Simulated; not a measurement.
# MnCl₂O (quartet): geometry optimisation

Aim: relax a generated start of MnCl₂O (quartet) and see which bonds hold.

Method: UKS PBE0/def2-TZVP; program: unnamed code, Gaussian basis.

## 1. The starting structure

4 atoms, charge 0, spin multiplicity 4.

Atoms are counted from 1 here; the program's logs count them from 0.

Bond lengths: Mn1–O2 1.536 Å, Mn1–Cl3 1.942 Å, Mn1–Cl4 1.942 Å. Angles: O2–Mn1–Cl3 116.9°, O2–Mn1–Cl4 116.9°, Cl3–Mn1–Cl4 126.3°.

The start was built by rule and, where that kept it together, relaxed with GFN2-xTB. Sticks and bond lists go by distance. 

## 2. The run

Contents of in.yaml:

```yaml
crystal:
  periodic: [false, false, false]
  atoms:
    - {symbol: Mn, position_ang: [0.265421, 0.002059, -0.010102]}
    - {symbol: O, position_ang: [1.800583, 0.013971, -0.068528]}
    - {symbol: Cl, position_ang: [-0.625415, 1.727799, 0.022358]}
    - {symbol: Cl, position_ang: [-0.598458, -1.737295, 0.024221]}
basis:
  gaussian: {orbitals: def2-TZVP}
magnetization: {spin_polarized: true, initial_magnetization: 3}
hamiltonian: {xc: pbe0}
relax: {f_tol: 0.004, max_steps: 80}
```

The run is started by

```
$ dft run in.yaml --threads 1 --pin off --events-out ev --progress --plain --max-ram 2176MiB
```

What it wrote:

```text
Functional definition: PBE0
  name "PBE0"
  cite "Adamo & Barone, J. Chem. Phys. 110, 6158 (1999) doi:10.1063/1.478522"
  cite "Perdew, Burke & Ernzerhof, Phys. Rev. Lett. 77, 3865 (1996) doi:10.1103/PhysRevLett.77.3865"
  parent pbe
  parameter a = 0.25
  parameter kappa = 0.804
  parameter beta = 0.06672455060314922
  exchange = (1 - a)*pbe_x(kappa = kappa, mu = beta*pi^2/3) + a*exact_x
  correlation = pbe_c(beta = beta)
1197 factors; their error is unknown
mean field evaluation 1: about -58391.1032 eV, gradient 4.4e1 eV
mean field evaluation 2: about -58340.0473 eV, gradient 1.1e2 eV
mean field evaluation 4: about -58398.5815 eV, gradient 1.3e1 eV
mean field evaluation 8: about -58399.1194 eV, gradient 3.2e-1 eV
mean field evaluation 16: about -58399.3016 eV, gradient 3.4e-3 eV
mean field -58399.30161018 eV, -2146.1347497059 hartree, gradient 2.7e-5 eV, S^2 3.855317; 2 other end points of the search recorded, 0 dependent functions left out
the calculation of the forces begins
reference -58399.30163803 eV, -2146.1347507293 hartree; 35, 32 occupied and 115, 118 virtual orbitals, 1197 factors
relax step   1: F+E_penalty+E_count = -58399.30161018 eV  Δ(F+E_penalty+E_count) = +0.000e0 eV  max|allowed force component| = 3.842e0 eV/Å  Δτ_max = 0.0000 Å  (63 SCF iters, accepted)
these checks for a lower state are left out or cut short: starts, cluster_reference, orbital_swaps, neighbouring_geometries, increment
1197 factors; their error is unknown
mean field evaluation 32: about -58399.8073 eV, gradient 3.8e-1 eV
mean field -58399.98505400 eV, -2146.1598658029 hartree, gradient 1.8e-5 eV, S^2 3.940362; 0 other end points of the search recorded, 0 dependent functions left out
the calculation of the forces begins
reference -58399.98508237 eV, -2146.1598668456 hartree; 35, 32 occupied and 115, 118 virtual orbitals, 1197 factors
relax step   2: F+E_penalty+E_count = -58399.98505400 eV  Δ(F+E_penalty+E_count) = -6.834e-1 eV  max|allowed force component| = 6.233e-1 eV/Å  Δτ_max = 0.1474 Å  (62 SCF iters, accepted)
these checks for a lower state are left out or cut short: starts, cluster_reference, orbital_swaps, neighbouring_geometries, increment
1197 factors; their error is unknown
mean field -58399.98911046 eV, -2146.1600148749 hartree, gradient 2.5e-5 eV, S^2 3.955913; 0 other end points of the search recorded, 0 dependent functions left out
the calculation of the forces begins
reference -58399.98913886 eV, -2146.1600159186 hartree; 35, 32 occupied and 115, 118 virtual orbitals, 1197 factors
relax step   3: F+E_penalty+E_count = -58399.98911046 eV  Δ(F+E_penalty+E_count) = -4.056e-3 eV  max|allowed force component| = 3.253e-1 eV/Å  Δτ_max = 0.0063 Å  (58 SCF iters, accepted)
these checks for a lower state are left out or cut short: starts, cluster_reference, orbital_swaps, neighbouring_geometries, increment
1197 factors; their error is unknown
mean field -58399.99050374 eV, -2146.1600660773 hartree, gradient 2.6e-5 eV, S^2 3.972385; 0 other end points of the search recorded, 0 dependent functions left out
the calculation of the forces begins
reference -58399.99053217 eV, -2146.1600671219 hartree; 35, 32 occupied and 115, 118 virtual orbitals, 1197 factors
relax step   4: F+E_penalty+E_count = -58399.99050374 eV  Δ(F+E_penalty+E_count) = -1.393e-3 eV  max|allowed force component| = 4.405e-2 eV/Å  Δτ_max = 0.0043 Å  (58 SCF iters, accepted)
these checks for a lower state are left out or cut short: starts, cluster_reference, orbital_swaps, neighbouring_geometries, increment
1197 factors; their error is unknown
mean field -58399.99053701 eV, -2146.1600672998 hartree, gradient 1.6e-5 eV, S^2 3.974917; 0 other end points of the search recorded, 0 dependent functions left out
the calculation of the forces begins
reference -58399.99056544 eV, -2146.1600683447 hartree; 35, 32 occupied and 115, 118 virtual orbitals, 1197 factors
relax step   5: F+E_penalty+E_count = -58399.99053701 eV  Δ(F+E_penalty+E_count) = -3.327e-5 eV  max|allowed force component| = 1.462e-3 eV/Å  Δτ_max = 0.0026 Å  (47 SCF iters, accepted)
1197 factors; their error is unknown
mean field evaluation 64: about -58399.9905 eV, gradient 1.6e-5 eV
mean field evaluation 96: about -58399.2061 eV, gradient 5.6e0 eV
mean field -58399.99053701 eV, -2146.1600672998 hartree, gradient 1.6e-5 eV, S^2 3.974917; 5 other end points of the search recorded, 0 dependent functions left out
the calculation of the forces begins
reference -58399.99056544 eV, -2146.1600683447 hartree; 35, 32 occupied and 115, 118 virtual orbitals, 1197 factors
Total energy: -58399.99056544 eV, -2146.1600683447 hartree
Atom 0 at     0.306478     0.002377    -0.011664 Å, force     0.001462     0.000011    -0.000056 eV/Å
Atom 1 at     1.871491     0.014521    -0.071227 Å, force     0.000324     0.000003    -0.000012 eV/Å
Atom 2 at    -0.682543     1.874598     0.024409 Å, force    -0.000902     0.001169     0.000033 eV/Å
Atom 3 at    -0.653295    -1.884963     0.026431 Å, force    -0.000884    -0.001183     0.000035 eV/Å
Dipole moment:    -0.040821    -0.000317     0.001554 e Å
```

Run time: 78 s. Hardware: 1 thread of Intel Xeon Platinum 8375C at 2.90GHz, shared host; peak memory 0.5 GiB.

Step by step:

| step | energy from step 1 (eV) | largest force component (eV/Å) |
| --- | --- | --- |
| 1 | 0.0000 | 3.8422 |
| 2 | -0.6834 | 0.6233 |
| 3 | -0.6875 | 0.3253 |
| 4 | -0.6889 | 0.0440 |
| 5 | -0.6889 | 0.0015 |

Close pairs (by a distance rule), those that changed most:

| bond | before (Å) | after (Å) | change (Å) |
| --- | --- | --- | --- |
| Mn1–Cl3 | 1.942 | 2.118 | +0.175 |
| Mn1–Cl4 | 1.942 | 2.118 | +0.175 |
| Mn1–O2 | 1.536 | 1.566 | +0.030 |

Mulliken charges at the end point, from the report:

| atom | value (e) |
| --- | --- |
| Mn1 | 1.07 |
| O2 | -0.42 |
| Cl3 | -0.33 |
| Cl4 | -0.33 |

At the end: Bond lengths: Mn1–O2 1.566 Å, Mn1–Cl3 2.118 Å, Mn1–Cl4 2.118 Å. Angles: O2–Mn1–Cl3 117.4°, O2–Mn1–Cl4 117.4°, Cl3–Mn1–Cl4 125.2°.

## 3. Results

| quantity | value |
| --- | --- |
| steps | 5 |
| energy gained | 0.689 eV |
| shift from the start (rms) | 0.119 Å |
| total energy | -58399.9906 eV |
| dipole moment | 0.20 D |
| ⟨S²⟩ | 3.975 |

The bonds of the start are those of the end. Mn1–Cl3 went from 1.942 to 2.118 Å. The determinant is spin-contaminated (excess 0.22). No vibrations were run, so this is a stationary point, not a proven minimum, and this spin need not be the ground state's.
